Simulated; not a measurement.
**PdSiH₃+ (singlet): one geometry, many settings at distance Si2–H3 = 1.329 Å**

What do other methods and options give for PdSiH₃+ (singlet) at this geometry, and how long do they take?

The runs use an electronic-structure code, Gaussian basis; the settings change from run to run.

19 further runs of the same task are left out: 3 for a mislabelled method, 9 that didn't finish, 7 set aside as unsound or not needed.

### Step 1. The system

The geometry derives from a PBE0/def2-TZVP stationary point (not a proven minimum). One bond is set to the value named and the two fragments are kept rigid. No spin-orbit coupling is included. Elements past krypton take def2 core potentials.

5 atoms, charge 1, spin multiplicity 1.

Atoms are counted from 1 here; the program's logs count them from 0.

Bond lengths: Pd1–Si2 2.178 Å, Pd1–H5 1.643 Å, Si2–H3 1.329 Å, Si2–H4 1.477 Å, Si2–H5 1.719 Å. Angles: Si2–Pd1–H5 51.2°, Pd1–Si2–H3 122.5°, Pd1–Si2–H4 122.5°, Pd1–Si2–H5 48.1°, H3–Si2–H4 113.8°, H3–Si2–H5 115.7°, H4–Si2–H5 115.7°, Pd1–H5–Si2 80.7°.

As a file:

| atom | x (Å) | y (Å) | z (Å) |
| --- | --- | --- | --- |
| Pd1 | -0.0086 | -0.0009 | 0.4952 |
| Si2 | -0.0030 | -0.0009 | -1.6824 |
| H3 | -0.1363 | -1.1140 | -2.3962 |
| H4 | -0.1511 | 1.2363 | -2.4758 |
| H5 | 1.2736 | -0.0009 | -0.5318 |

### Step 2. MP2 on RHF/def2-mTZVP

The input, in.yaml:

```yaml
crystal:
  periodic: [false, false, false]
  atoms:
    - {symbol: Pd, position_ang: [-0.008550, -0.000910, 0.495195]}
    - {symbol: Si, position_ang: [-0.002993, -0.000910, -1.682427]}
    - {symbol: H, position_ang: [-0.136274, -1.114002, -2.396223]}
    - {symbol: H, position_ang: [-0.151136, 1.236299, -2.475815]}
    - {symbol: H, position_ang: [1.273554, -0.000910, -0.531848]}
basis:
  gaussian: {orbitals: def2-mTZVP, fitting: {mean_field: def2-universal-jkfit}}
total_charge: 1
magnetization: {spin_polarized: false}
correlation: {method: mp2, electrons: outside_noble_gas}
```

On the command line:

```
> dft run in.yaml --threads 1 --pin off --events-out ev --progress --plain --max-ram 2393MiB
```

The log of the run:

```text
Functional definition: HF
  name "HF"
  cite "Fock, Z. Phys. 61, 126 (1930) doi:10.1007/BF01340294"
  parent pbe
  exchange = exact_x
  correlation = 0
437 factors; integrals over basis functions are off by at most 6.1e-1 eV
mean field evaluation 1: about -11345.0858 eV, gradient 8.5e1 eV
mean field evaluation 2: about -11319.7844 eV, gradient 1.6e2 eV
mean field evaluation 4: about -11358.2536 eV, gradient 2.6e0 eV
mean field evaluation 8: about -11358.3187 eV, gradient 1.9e-3 eV
mean field evaluation 16: about -11319.7974 eV, gradient 1.6e2 eV
mean field -11358.31867944 eV, -417.4105125244 hartree, gradient 1.5e-6 eV, S^2 0.000000; 0 other end points of the search recorded, 0 dependent functions left out; unrestricted orbitals would lower it
9 core orbitals not correlated: weight in the atoms' cores, before any rotation towards them, 1.000 or more for the frozen orbitals, at most 0.000 for the correlated occupied ones
reference -11358.31867944 eV, -417.4105125244 hartree; 8, 8 occupied and 47, 47 virtual orbitals, 437 factors
second order -6.24029197 eV of doubles, -0.00000000 eV of singles
Total energy: -11364.55897141 eV, -417.6398390245 hartree
```

It took 0.72 s on 1 thread of Intel Xeon Platinum 8488C, shared host.

### Step 3. BCCD(T) on RHF/def2-SVP

Edit in.yaml of step 2 so:

```diff
@@ -9,5 +9,6 @@
 basis:
-  gaussian: {orbitals: def2-mTZVP, fitting: {mean_field: def2-universal-jkfit}}
+  gaussian: {orbitals: def2-SVP}
 total_charge: 1
 magnetization: {spin_polarized: false}
-correlation: {method: mp2, electrons: outside_noble_gas}
+hamiltonian: {pseudopotentials: {relativity: none}}
+correlation: {method: bccd_t, electrons: outside_noble_gas}
```

Launched as before.

The log of the run:

```text
Functional definition: HF
  name "HF"
  cite "Fock, Z. Phys. 61, 126 (1930) doi:10.1007/BF01340294"
  parent pbe
  exchange = exact_x
  correlation = 0
651 factors; integrals over basis functions are off by at most 1.3e-3 eV
mean field evaluation 1: about -11343.0477 eV, gradient 6.6e1 eV
mean field evaluation 2: about -11343.1092 eV, gradient 6.6e1 eV
mean field evaluation 4: about -11354.9210 eV, gradient 5.5e0 eV
mean field evaluation 8: about -11355.1613 eV, gradient 1.0e0 eV
mean field evaluation 16: about -11355.1790 eV, gradient 8.9e-7 eV
mean field evaluation 32: about -11347.9043 eV, gradient 1.3e1 eV
mean field evaluation 64: about -11349.2859 eV, gradient 3.2e-1 eV
mean field evaluation 96: about -11347.3229 eV, gradient 8.9e-2 eV
mean field evaluation 128: about -11346.0007 eV, gradient 1.2e1 eV
mean field -11355.17897583 eV, -417.2951305449 hartree, gradient 1.4e-6 eV, S^2 0.000000; 0 other end points of the search recorded, 0 dependent functions left out; unrestricted orbitals would lower it
9 core orbitals not correlated: weight in the atoms' cores, before any rotation towards them, 1.000 or more for the frozen orbitals, at most 0.000 for the correlated occupied ones
reference -11355.17897583 eV, -417.2951305449 hartree; 8, 8 occupied and 47, 47 virtual orbitals, 651 factors
second order -9.75294954 eV of doubles, -0.00000000 eV of singles
cycle   1  -9.45239840 eV  change    3.0e-1 eV  update   1.1e-1
cycle   2  -9.75995724 eV  change   -3.1e-1 eV  update   5.6e-2
cycle   3  -9.89043621 eV  change   -1.3e-1 eV  update   2.3e-2
cycle   4  -9.88181092 eV  change    8.6e-3 eV  update   1.0e-2
cycle   5  -9.87093662 eV  change    1.1e-2 eV  update   5.2e-3
cycle   6  -9.87135389 eV  change   -4.2e-4 eV  update   2.9e-3
cycle   7  -9.87033039 eV  change    1.0e-3 eV  update   1.5e-3
cycle   8  -9.87053810 eV  change   -2.1e-4 eV  update   6.9e-4
cycle   9  -9.87086963 eV  change   -3.3e-4 eV  update   2.9e-4
cycle  10  -9.87076620 eV  change    1.0e-4 eV  update   1.6e-4
cycle  11  -9.87075592 eV  change    1.0e-5 eV  update   8.0e-5
cycle  12  -9.87083550 eV  change   -8.0e-5 eV  update   5.3e-5
cycle  13  -9.87080226 eV  change    3.3e-5 eV  update   3.0e-5
cycle  14  -9.87082707 eV  change   -2.5e-5 eV  update   2.0e-5
cycle  15  -9.87083333 eV  change   -6.3e-6 eV  update   8.2e-6
perturbative correction -0.46838304 eV, -0.0172127592 hartree
Total energy: -11365.51819220 eV, -417.6750897383 hartree
```

Wall time 4.1 s (1 thread of Intel Xeon Platinum 8488C, shared host).

From the report: correlation -10.3392 eV; largest double amplitude 0.04.

### Step 4. MP2 on RHF/def2-SVP

Edit in.yaml of step 3 so:

```diff
@@ -12,3 +12,3 @@
 magnetization: {spin_polarized: false}
-hamiltonian: {pseudopotentials: {relativity: none}}
-correlation: {method: bccd_t, electrons: outside_noble_gas}
+correlation: {method: mp2, electrons: outside_noble_gas}
+scf: {lower_state_search: full}
```

Launched as before.

The log of the run:

```text
Functional definition: HF
  name "HF"
  cite "Fock, Z. Phys. 61, 126 (1930) doi:10.1007/BF01340294"
  parent pbe
  exchange = exact_x
  correlation = 0
651 factors; integrals over basis functions are off by at most 1.3e-3 eV
mean field evaluation 1: about -11343.0477 eV, gradient 6.6e1 eV
mean field evaluation 2: about -11343.1092 eV, gradient 6.6e1 eV
mean field evaluation 4: about -11354.9210 eV, gradient 5.5e0 eV
mean field evaluation 8: about -11355.1613 eV, gradient 1.0e0 eV
mean field evaluation 16: about -11355.1790 eV, gradient 8.9e-7 eV
mean field evaluation 32: about -11355.0549 eV, gradient 2.6e0 eV
mean field evaluation 64: about -11347.3199 eV, gradient 2.7e-1 eV
mean field -11355.17897583 eV, -417.2951305449 hartree, gradient 1.4e-6 eV, S^2 0.000000; 3 other end points of the search recorded, 0 dependent functions left out; unrestricted orbitals would lower it
9 core orbitals not correlated: weight in the atoms' cores, before any rotation towards them, 1.000 or more for the frozen orbitals, at most 0.000 for the correlated occupied ones
reference -11355.17897583 eV, -417.2951305449 hartree; 8, 8 occupied and 47, 47 virtual orbitals, 651 factors
second order -9.75294954 eV of doubles, -0.00000000 eV of singles
Total energy: -11364.93192537 eV, -417.6535448298 hartree
```

Run time: 1.8 s. Hardware: 1 thread of Intel Xeon Platinum 8488C, shared host.

### Step 5. BCCD on RHF/def2-SVP

Edit in.yaml of step 4 so:

```diff
@@ -9,6 +9,7 @@
 basis:
-  gaussian: {orbitals: def2-SVP}
+  gaussian: {orbitals: def2-SVP, point_charges: [{charge: 1.00, position_ang: [5.523, 0.102, 0.953]}]}
 total_charge: 1
 magnetization: {spin_polarized: false}
-correlation: {method: mp2, electrons: outside_noble_gas}
-scf: {lower_state_search: full}
+hamiltonian: {pseudopotentials: {relativity: none}}
+correlation: {method: bccd, electrons: outside_noble_gas}
+accuracy: high
```

The command is unchanged.

The log of the run:

```text
Functional definition: HF
  name "HF"
  cite "Fock, Z. Phys. 61, 126 (1930) doi:10.1007/BF01340294"
  parent pbe
  exchange = exact_x
  correlation = 0
1367 factors; integrals over basis functions are off by at most 3.4e-9 eV
mean field evaluation 1: about -11340.6308 eV, gradient 6.6e1 eV
mean field evaluation 2: about -11340.7415 eV, gradient 6.6e1 eV
mean field evaluation 4: about -11352.5738 eV, gradient 5.5e0 eV
mean field evaluation 8: about -11352.8148 eV, gradient 9.8e-1 eV
mean field evaluation 16: about -11352.8313 eV, gradient 2.4e-8 eV
mean field evaluation 32: about -11341.8691 eV, gradient 2.3e1 eV
mean field evaluation 64: about -11346.7036 eV, gradient 3.6e-1 eV
mean field evaluation 96: about -11344.7913 eV, gradient 1.3e-1 eV
mean field evaluation 128: about -11346.7051 eV, gradient 1.2e1 eV
mean field -11352.83126350 eV, -417.2088537081 hartree, gradient 3.0e-8 eV, S^2 0.000000; 0 other end points of the search recorded, 0 dependent functions left out; unrestricted orbitals would lower it
9 core orbitals not correlated: weight in the atoms' cores, before any rotation towards them, 1.000 or more for the frozen orbitals, at most 0.000 for the correlated occupied ones
reference -11352.83126350 eV, -417.2088537081 hartree; 8, 8 occupied and 47, 47 virtual orbitals, 1367 factors
second order -9.73941031 eV of doubles, -0.00000000 eV of singles
cycle   1  -9.43932728 eV  change    3.0e-1 eV  update   1.1e-1
cycle   2  -9.74598439 eV  change   -3.1e-1 eV  update   5.6e-2
cycle   3  -9.87638560 eV  change   -1.3e-1 eV  update   2.3e-2
cycle   4  -9.86737827 eV  change    9.0e-3 eV  update   1.0e-2
cycle   5  -9.85655326 eV  change    1.1e-2 eV  update   5.1e-3
cycle   6  -9.85691664 eV  change   -3.6e-4 eV  update   2.7e-3
cycle   7  -9.85597960 eV  change    9.4e-4 eV  update   1.4e-3
cycle   8  -9.85617917 eV  change   -2.0e-4 eV  update   6.6e-4
cycle   9  -9.85651673 eV  change   -3.4e-4 eV  update   2.8e-4
cycle  10  -9.85642785 eV  change    8.9e-5 eV  update   1.5e-4
cycle  11  -9.85641005 eV  change    1.8e-5 eV  update   7.5e-5
cycle  12  -9.85648251 eV  change   -7.2e-5 eV  update   4.8e-5
cycle  13  -9.85645379 eV  change    2.9e-5 eV  update   2.8e-5
cycle  14  -9.85647596 eV  change   -2.2e-5 eV  update   1.8e-5
cycle  15  -9.85648223 eV  change   -6.3e-6 eV  update   7.2e-6
cycle  16  -9.85647192 eV  change    1.0e-5 eV  update   3.2e-6
cycle  17  -9.85647410 eV  change   -2.2e-6 eV  update   1.5e-6
cycle  18  -9.85647458 eV  change   -4.7e-7 eV  update   6.7e-7
cycle  19  -9.85647423 eV  change    3.4e-7 eV  update   3.0e-7
cycle  20  -9.85647449 eV  change   -2.6e-7 eV  update   1.5e-7
cycle  21  -9.85647455 eV  change   -6.1e-8 eV  update   8.3e-8
cycle  22  -9.85647446 eV  change    9.5e-8 eV  update   5.1e-8
cycle  23  -9.85647442 eV  change    3.2e-8 eV  update   3.9e-8
cycle  24  -9.85647429 eV  change    1.4e-7 eV  update   1.3e-7
cycle  25  -9.85647432 eV  change   -3.7e-8 eV  update   4.4e-8
cycle  26  -9.85647432 eV  change    6.5e-9 eV  update   2.3e-8
cycle  27  -9.85647434 eV  change   -1.9e-8 eV  update   1.3e-8
cycle  28  -9.85647434 eV  change  -6.0e-10 eV  update   7.4e-9
cycle  29  -9.85647434 eV  change   -3.3e-9 eV  update   5.1e-9
cycle  30  -9.85647434 eV  change    2.2e-9 eV  update   2.8e-9
cycle  31  -9.85647434 eV  change    1.0e-9 eV  update   1.3e-9
Total energy: -11362.68773783 eV, -417.5710724590 hartree
```

Run time: 9 s. Hardware: 1 thread of Intel Xeon Platinum 8488C, shared host; peak memory 0.3 GiB.

From the report: correlation -9.8565 eV; largest double amplitude 0.04.

### Step 6. CCSD on RHF/def2-SVP

Edit in.yaml of step 5 so:

```diff
@@ -9,7 +9,7 @@
 basis:
-  gaussian: {orbitals: def2-SVP, point_charges: [{charge: 1.00, position_ang: [5.523, 0.102, 0.953]}]}
+  gaussian: {orbitals: def2-SVP}
 total_charge: 1
 magnetization: {spin_polarized: false}
-hamiltonian: {pseudopotentials: {relativity: none}}
-correlation: {method: bccd, electrons: outside_noble_gas}
-accuracy: high
+hamiltonian: {pseudopotentials: {relativity: scalar}}
+correlation: {method: ccsd, electrons: all}
+output: {forces: true}
```

Same command.

The log of the run:

```text
Functional definition: HF
  name "HF"
  cite "Fock, Z. Phys. 61, 126 (1930) doi:10.1007/BF01340294"
  parent pbe
  exchange = exact_x
  correlation = 0
651 factors; integrals over basis functions are off by at most 1.3e-3 eV
mean field evaluation 1: about -11357.8641 eV, gradient 6.6e1 eV
mean field evaluation 2: about -11357.9256 eV, gradient 6.6e1 eV
mean field evaluation 4: about -11369.7461 eV, gradient 5.5e0 eV
mean field evaluation 8: about -11369.9869 eV, gradient 1.0e0 eV
mean field evaluation 16: about -11370.0046 eV, gradient 9.0e-7 eV
mean field evaluation 32: about -11370.0037 eV, gradient 4.4e-1 eV
mean field evaluation 64: about -11364.2861 eV, gradient 3.6e0 eV
mean field evaluation 96: about -11362.1475 eV, gradient 1.5e-1 eV
mean field evaluation 128: about -11362.4196 eV, gradient 1.8e1 eV
mean field -11370.00456379 eV, -417.8399608533 hartree, gradient 1.4e-6 eV, S^2 0.000000; 1 other end points of the search recorded, 0 dependent functions left out; unrestricted orbitals would lower it
reference -11370.00456379 eV, -417.8399608533 hartree; 17, 17 occupied and 47, 47 virtual orbitals, 651 factors
second order -13.20911812 eV of doubles, -0.00000000 eV of singles
cycle   1  -12.43951678 eV  change    7.7e-1 eV  update   1.5e-1
cycle   2  -12.94148808 eV  change   -5.0e-1 eV  update   6.6e-2
cycle   3  -13.08740443 eV  change   -1.5e-1 eV  update   2.9e-2
cycle   4  -13.07520456 eV  change    1.2e-2 eV  update   1.3e-2
cycle   5  -13.06617018 eV  change    9.0e-3 eV  update   8.0e-3
cycle   6  -13.07340419 eV  change   -7.2e-3 eV  update   4.4e-3
cycle   7  -13.07525687 eV  change   -1.9e-3 eV  update   2.7e-3
cycle   8  -13.07343084 eV  change    1.8e-3 eV  update   1.4e-3
cycle   9  -13.07415464 eV  change   -7.2e-4 eV  update   7.7e-4
cycle  10  -13.07443686 eV  change   -2.8e-4 eV  update   3.7e-4
cycle  11  -13.07411196 eV  change    3.2e-4 eV  update   2.0e-4
cycle  12  -13.07425607 eV  change   -1.4e-4 eV  update   1.4e-4
cycle  13  -13.07422499 eV  change    3.1e-5 eV  update   9.0e-5
cycle  14  -13.07421885 eV  change    6.1e-6 eV  update   5.8e-5
cycle  15  -13.07430097 eV  change   -8.2e-5 eV  update   2.6e-5
cycle  16  -13.07428143 eV  change    2.0e-5 eV  update   1.3e-5
cycle  17  -13.07428014 eV  change    1.3e-6 eV  update   7.8e-6
cycle  18  -13.07428254 eV  change   -2.4e-6 eV  update   3.1e-6
cycle  19  -13.07428074 eV  change    1.8e-6 eV  update   1.6e-6
the calculation of the forces begins
Total energy: -11383.07884453 eV, -418.3204318086 hartree
Relativity: scalar
Atom 0 at    -0.008550    -0.000910     0.495195 Å, force     0.179644     0.017967     0.155429 eV/Å
Atom 1 at    -0.002993    -0.000910    -1.682427 Å, force     0.352210     3.349059     1.830431 eV/Å
Atom 2 at    -0.136274    -1.114002    -2.396223 Å, force    -0.334202    -3.261186    -2.094536 eV/Å
Atom 3 at    -0.151136     1.236299    -2.475815 Å, force     0.063337    -0.105927     0.096733 eV/Å
Atom 4 at     1.273554    -0.000910    -0.531848 Å, force    -0.260989     0.000088     0.011943 eV/Å
Dipole moment:    -0.119542    -0.009584    -0.425667 e Å
```

Run time: 14 s. Hardware: 1 thread of Intel Xeon Platinum 8488C, shared host.

From the report: correlation -13.0743 eV; T1 0.020; largest double amplitude 0.04.

### Step 7. All runs side by side

| level | correlated | functions | energy (eV) | time |
| --- | --- | --- | --- | --- |
| MP2 on RHF/def2-mTZVP | outside noble gas | 64 | -11364.5590 | 0.72 s |
| BCCD(T) on RHF/def2-SVP | outside noble gas | 64 | -11365.5182 | 4.1 s |
| MP2 on RHF/def2-SVP | outside noble gas | 64 | -11364.9319 | 1.8 s |
| BCCD on RHF/def2-SVP (beside a point charge) | outside noble gas | 64 | -11362.6877 | 9 s |
| CCSD on RHF/def2-SVP (relativity set) | all | 64 | -11383.0788 | 14 s |

### Step 8. What came out

| quantity | value |
| --- | --- |
| runs | 5 |
| quickest | MP2 on RHF/def2-mTZVP, 0.72 s |
| slowest | CCSD on RHF/def2-SVP (relativity set), 14 s |

In words: Total energies in different bases, with other cores or another treatment of relativity can't be set against each other. CCSD on RHF/def2-SVP (relativity set) took 19 times as long as MP2 on RHF/def2-mTZVP; the jobs differ in more than the method.
